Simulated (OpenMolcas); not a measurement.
**Eu²⁺ among point charges: CASSCF levels and susceptibility**

Aim: the splitting of the states of Eu²⁺ in the field of 6 point charges, its lowest levels with spin-orbit coupling and its magnetic susceptibility.

Method: state-averaged CASSCF, spin-orbit coupling by RASSI with atomic mean-field integrals. Code: OpenMolcas 26.06.

**1. What is computed**

| Quantity | Value |
| --- | --- |
| Species | Eu²⁺ (europium, Z = 63, 61 electrons) |
| Basis | ANO-RCC-VDZP [7s6p4d2f1g], 68 functions |
| Scalar Hamiltonian | DKH2, point nucleus |
| Inactive shells | 1s 2s 2p 3s 3p 3d 4s 4p 4d 5s 5p |
| Active space | 7 electrons in 7 orbitals (4f) |
| Some configurations of this space | 4f7 |
| Orbitals | optimised for the highest spin of each parity, averaged over all roots |

The outer shells:

4f7
```
4f [↑ ][↑ ][↑ ][↑ ][↑ ][↑ ][↑ ]
```

The ion sits among 6 point charges of -1 e arranged as a trigonal antiprism (D3d), 2.51 Å from the ion, with a polar angle of 63.5° against the regular 54.74°.

Each step is its own input file, run in one work folder so that later steps find the files of earlier ones. Labels, J, g values, rates, χT and fits are worked out afterwards by a script from the matrices that RASSI stores. The input lists half of the charges; inversion (Group=XYZ) makes the rest.

**2. Basis and integrals**

File a.inp:

```
&GATEWAY
Coord
1

Eu 0.0 0.0 0.0
Basis=ANO-RCC-VDZP
Group=XYZ
NoMove
AngMom=0.0 0.0 0.0
AMFI
XField
3 Angstrom 0
0.000000 2.246154 1.120219 -1.000000
1.945227 -1.123077 1.120219 -1.000000
1.945227 1.123077 -1.120219 -1.000000
&SEWARD
```

Launch:

```console
$ OMP_NUM_THREADS=1 MOLCAS_MEM=2252 MOLCAS_PROJECT=a pymolcas a.inp > a.log
```

Output:

```text
Basis set label: EU.ANO-RCC...7S6P4D2F1G.

      Electronic valence basis set:
      ------------------
      Associated Effective Charge  63.000000 au
      Associated Actual Charge     63.000000 au
      Nuclear Model: Point charge

      Shell  nPrim  nBasis  Cartesian Spherical Contaminant
         s      25       7        X
         p      22       6        X
         d      15       4                 X
         f      11       2                 X
         g       4       1                 X
                  Relativistic Douglas-Kroll-Hess integrals:
                    - DKH order of Hamiltonian: 2
                    - DKH order of Properties : 0
                  Atomic mean-field integrals
```

**3. CASSCF: octets of odd parity, 1 root**

File a.inp:

```
&RASSCF
FileOrb=start.orb
Symmetry=2
Spin=8
nActEl=7 0 0
Inactive=15 12
Ras2=0 7
CIRoot=1 1 1
SDav=1
CIMx=300
Iter=120 100
PrWF=0.3
OrbListing=Nothing
MaxOrb=0
>>> COPY $Project.JobIph JOB001
```

Launch:

```console
$ OMP_NUM_THREADS=1 MOLCAS_MEM=2252 MOLCAS_PROJECT=a pymolcas a.inp > a.log
```

start.orb holds the contracted functions of the basis, ordered by shell, or the orbitals of the step before.

Output (excerpt; [...] marks lines left out):

```text
[...]
      Number of active orbitals                  7
[...]
      Spin quantum number                      3.5
[...]
      Active orbitals                            0   7
[...]
      Number of CSFs                             1
      Number of root(s) required                 1
[...]
      Convergence after 10 iterations
[...]
      Natural orbitals and occupation numbers for root  1
      sym 2:   1.000000   1.000000   1.000000   1.000000   1.000000   1.000000   1.000000
::    RASSCF root number  1 Total energy: -10836.90275545
```

**4. Reference wave functions, sextets of odd parity, 48 roots**

File a.inp:

```
&RASSCF
FileOrb=start.orb
Symmetry=2
Spin=6
nActEl=7 0 0
Inactive=15 12
Ras2=0 7
CIRoot=48 48 1
SDav=48
CIMx=300
Iter=120 100
PrWF=0.3
OrbListing=Nothing
MaxOrb=0
CIOnly
>>> COPY $Project.JobIph JOB002
```

Output (excerpt; [...] marks lines left out):

```text
[...]
      Number of active orbitals                  7
[...]
      Spin quantum number                      2.5
[...]
      Active orbitals                            0   7
[...]
      Number of CSFs                            48
      Number of root(s) required                48
[...]
      Natural orbitals and occupation numbers for root  1
      sym 2:   0.971223   0.993534   1.023168   1.014325   1.023286   0.988348   0.986116
      Natural orbitals and occupation numbers for root  2
      sym 2:   0.971653   0.991306   1.023637   1.015209   1.022588   0.989501   0.986106
      Natural orbitals and occupation numbers for root  3
      sym 2:   0.970104   1.000973   0.999027   1.002837   0.999027   1.000973   1.027059
::    RASSCF root number  1 Total energy: -10836.73342357
::    RASSCF root number  2 Total energy: -10836.73342357
::    RASSCF root number  3 Total energy: -10836.73290563
[...]
::    RASSCF root number 27 Total energy: -10836.62913519
::    RASSCF root number 28 Total energy: -10836.62825959
::    RASSCF root number 29 Total energy: -10836.62825959
::    RASSCF root number 30 Total energy: -10836.62807960
```

CIOnly: the orbitals of an earlier block are kept, and only the CI is solved.

**5. State interaction with spin-orbit coupling**

File a.inp:

```
&RASSI
NrOfJobIphs=2 1 21
1
1 2 3 4 5 6 7 8 9 10 11 12 13 14 15 16 17 18 19 20 21
IphNames
JOB001
JOB002
EJob
SpinOrbit
DIPRint=1.0
SOCoupling=1000.0
Subsets=2
Property=9
'ANGMOM' 1 'ANGMOM' 2 'ANGMOM' 3 'MLTPL  1' 1 'MLTPL  1' 2 'MLTPL  1' 3
'AMFI' 1 'AMFI' 2 'AMFI' 3
SOProperty=3
'ANGMOM' 1 'ANGMOM' 2 'ANGMOM' 3
```

Launch:

```console
$ OMP_NUM_THREADS=1 MOLCAS_MEM=2252 MOLCAS_PROJECT=a pymolcas a.inp > a.log
```

Output (excerpt; [...] marks lines left out):

```text
SPIN-FREE ENERGIES:
  (Shifted by EMIN (a.u.) =     -10836.9027554481)
 SF State       Relative EMIN(au)   Rel lowest level(eV)    D:o, cm**(-1)      L_eff
     1             0.0000000000        0.0000000000              0.0000         0.0
     2             0.1693318760        4.6077550804          37164.0511         1.0
     3             0.1693318760        4.6077550804          37164.0511         1.0
     4             0.1698498190        4.6218490279          37277.7264         1.0
     5             0.1810180564        4.9257522498          39728.8712         6.0
     6             0.1810404579        4.9263618273          39733.7878         6.0
     7             0.1810404579        4.9263618273          39733.7878         6.0
     8             0.1811067572        4.9281659226          39748.3388         6.0
     9             0.1811067572        4.9281659226          39748.3388         6.0
    10             0.1812205961        4.9312636368          39773.3235         6.0
[...]
Eigenvalues of complex Hamiltonian:
   -----------------------------------
  (Shifted by EMIN (a.u.) =     -10836.9027554481)
 SO State       Relative EMIN(au)   Rel lowest level(eV)    D:o, cm**(-1)     J-value
     1            -0.0028846407        0.0000000000              0.0000         3.5
     2            -0.0028846407        0.0000000000              0.0000         3.5
     3            -0.0028825976        0.0000555946              0.4484         3.2
     4            -0.0028825976        0.0000555946              0.4484         3.2
     5            -0.0028785066        0.0001669177              1.3463         2.6
     6            -0.0028785066        0.0001669177              1.3463         2.6
     7            -0.0028723577        0.0003342384              2.6958         1.4
     8            -0.0028723577        0.0003342384              2.6958         1.4
     9             0.1654263269        4.5799747492          36939.9876         2.5
    10             0.1654263269        4.5799747492          36939.9876         2.5
    11             0.1655590050        4.5835851039          36969.1070         2.0
[...]
```

Time for these steps: 47 s (1 thread, shared host).

Spin-free states, with their symmetry labels:

| state | degeneracy | E (cm-1) | free-ion L (%) |
| --- | --- | --- | --- |
| 8A1 | 1 | 0 | S (100) |
| 6E | 2 | 37164 | P (100) |
| 6A2 | 1 | 37278 | P (100) |
| 6A1 | 1 | 39729 | I (100) |
| 6E | 2 | 39734 | I (100) |
| 6E | 2 | 39748 | I (100) |
| 6A2 | 1 | 39773 | I (100) |
| 6A1 | 1 | 39778 | I (100) |
| 6E | 2 | 39817 | I (100) |
| 6E | 2 | 39868 | I (100) |
| 6A1 | 1 | 39918 | I (100) |
| 6A2 | 1 | 39918 | I (100) |
| 6E | 2 | 44536 | D (100) |
| 6E | 2 | 44758 | D (100) |
| 6A1 | 1 | 44785 | D (100) |

With spin-orbit coupling:

```json
{"E (cm-1)": "0.0", "Degeneracy": "2", "Label": "E1/2", "2S+1": "8", "J": "3.50", "abs mJ (%)": "1/2 (100)", "g": "2.00 7.99 7.99"}
{"E (cm-1)": "0.4", "Degeneracy": "2", "Label": "E3/2", "2S+1": "8", "J": "3.50", "abs mJ (%)": "3/2 (100)", "g": "0.00 0.00 5.99"}
{"E (cm-1)": "1.3", "Degeneracy": "2", "Label": "E1/2", "2S+1": "8", "J": "3.50", "abs mJ (%)": "5/2 (100)", "g": "0.00 0.00 9.99"}
{"E (cm-1)": "2.7", "Degeneracy": "2", "Label": "E1/2", "2S+1": "8", "J": "3.50", "abs mJ (%)": "7/2 (100)", "g": "0.00 0.00 13.98"}
{"E (cm-1)": "36940", "Degeneracy": "2", "Label": "E1/2", "2S+1": "6", "J": "2.49", "abs mJ (%)": "1/2 (100)", "g": "2.31 5.60 5.60"}
{"E (cm-1)": "36969", "Degeneracy": "2", "Label": "E3/2", "2S+1": "6", "J": "2.41", "abs mJ (%)": "3/2 (100)", "g": "0.00 0.00 6.75"}
{"E (cm-1)": "37166", "Degeneracy": "2", "Label": "E1/2", "2S+1": "6", "J": "2.50", "abs mJ (%)": "5/2 (100)", "g": "0.00 0.00 9.41"}
{"E (cm-1)": "37380", "Degeneracy": "2", "Label": "E1/2", "2S+1": "6", "J": "2.69", "abs mJ (%)": "1/2 (100)", "g": "1.62 5.71 5.71"}
{"E (cm-1)": "37393", "Degeneracy": "2", "Label": "E3/2", "2S+1": "6", "J": "2.17", "abs mJ (%)": "3/2 (100)", "g": "0.00 0.00 5.46"}
{"E (cm-1)": "37564", "Degeneracy": "2", "Label": "E3/2", "2S+1": "6", "J": "3.16", "abs mJ (%)": "3/2 (100)", "g": "0.00 0.00 5.63"}
{"E (cm-1)": "37593", "Degeneracy": "2", "Label": "E1/2", "2S+1": "6", "J": "2.66", "abs mJ (%)": "1/2 (99)", "g": "1.92 5.80 5.80"}
{"E (cm-1)": "37607", "Degeneracy": "2", "Label": "E1/2", "2S+1": "6", "J": "3.49", "abs mJ (%)": "5/2 (99)", "g": "0.06 0.06 8.35"}
{"E (cm-1)": "37732", "Degeneracy": "2", "Label": "E1/2", "2S+1": "6", "J": "3.50", "abs mJ (%)": "7/2 (100)", "g": "0.00 0.00 11.95"}
{"E (cm-1)": "40339", "Degeneracy": "2", "Label": "E1/2", "2S+1": "6", "J": "5.75", "abs mJ (%)": "1/2 (93)", "g": "0.02 0.02 5.82"}
{"E (cm-1)": "40341", "Degeneracy": "2", "Label": "E3/2", "2S+1": "6", "J": "5.73", "abs mJ (%)": "3/2 (97)", "g": "0.00 0.00 7.49"}
{"E (cm-1)": "40347", "Degeneracy": "2", "Label": "E1/2", "2S+1": "6", "J": "4.93", "abs mJ (%)": "1/2 (92)", "g": "1.91 1.91 3.06"}
{"E (cm-1)": "40349", "Degeneracy": "2", "Label": "E1/2", "2S+1": "6", "J": "6.63", "abs mJ (%)": "1/2 (89)", "g": "0.50 0.50 2.96"}
{"E (cm-1)": "40356", "Degeneracy": "2", "Label": "E1/2", "2S+1": "6", "J": "6.28", "abs mJ (%)": "1/2 (89)", "g": "1.15 7.37 7.37"}
{"E (cm-1)": "40357", "Degeneracy": "2", "Label": "E3/2", "2S+1": "6", "J": "6.13", "abs mJ (%)": "3/2 (97)", "g": "0.00 0.00 3.85"}
{"E (cm-1)": "40361", "Degeneracy": "2", "Label": "E1/2", "2S+1": "6", "J": "5.83", "abs mJ (%)": "5/2 (62)", "g": "0.20 0.20 7.25"}
{"E (cm-1)": "40364", "Degeneracy": "2", "Label": "E1/2", "2S+1": "6", "J": "5.20", "abs mJ (%)": "1/2 (67)", "g": "0.09 0.09 5.40"}
{"E (cm-1)": "40366", "Degeneracy": "2", "Label": "E3/2", "2S+1": "6", "J": "7.12", "abs mJ (%)": "3/2 (95)", "g": "0.00 0.00 0.80"}
{"E (cm-1)": "40369", "Degeneracy": "2", "Label": "E1/2", "2S+1": "6", "J": "8.25", "abs mJ (%)": "1/2 (85)", "g": "1.13 11.06 11.06"}
{"E (cm-1)": "40374", "Degeneracy": "2", "Label": "E3/2", "2S+1": "6", "J": "7.61", "abs mJ (%)": "3/2 (95)", "g": "0.00 0.00 3.85"}
```

Principal g values are given for doublets only; a zero marks a field direction without first-order Zeeman splitting.

Powder χT (cm³ K/mol): 7.76 at 2 K, 7.84 at 5 K, 7.85 at 10 K, 7.86 at 20 K, 7.86 at 50 K, 7.86 at 100 K, 7.86 at 150 K, 7.86 at 200 K, 7.86 at 250 K, 7.86 at 300 K.

Stevens parameters of the J = 7/2 multiplet, 3 cm⁻¹ wide (cm⁻¹): B20 = 7.489e-02.

Orbitals of the lowest block (energies include the constant potential of the surroundings):

| shell | space | energy (hartree) | mean occupation | ⟨r²⟩ (bohr²) |
| --- | --- | --- | --- | --- |
| 1s | inactive | -1788.8598 | 2.000 | 0.000645 |
| 2s | inactive | -297.5446 | 2.000 | 0.0106 |
| 2p | inactive | -265.3711 | 6.000 | 0.00853 |
| 3s | inactive | -66.6638 | 2.000 | 0.0706 |
| 3p | inactive | -56.3771 | 6.000 | 0.0707 |
| 3d | inactive | -42.3502 | 10.000 | 0.0598 |
| 4s | inactive | -13.4014 | 2.000 | 0.363 |
| 4p | inactive | -9.9101 | 6.000 | 0.409 |
| 4d | inactive | -4.8744 | 10.000 | 0.502 |
| 4f | RAS2 |  | 7.000 | 1.02 |
| 5s | inactive | -1.2189 | 2.000 | 2.25 |
| 5p | inactive | -0.2954 | 6.000 | 3.06 |

**6. Outcome**

| quantity | value |
| --- | --- |
| method | CASSCF |
| spin-free ground state | 8A1, 1-fold in its orbital part |
| lowest level | 2-fold E1/2, g = 2.00, 7.99, 7.99 |
| next level | 0.4 cm⁻¹ |
| χT at 300 K | 7.86 cm³ K/mol |
| effective moment at 300 K | 7.93 μB |

The spin-free ground state (8A1) comes to 100 % from free-ion S terms and keeps the highest spin of the shell. The sextets rest on orbitals optimised for another spin in at least one step, which raises them against the optimised states. Not all states of the active space went into the spin-orbit step. High states of lower spin are left out of the spin-orbit mixing, and CASSCF puts spin-flip levels too high. This is an electrostatic model: the charges have no orbitals.

The OpenMolcas run behind this took 47 s (wall time) on one thread (processor not recorded).
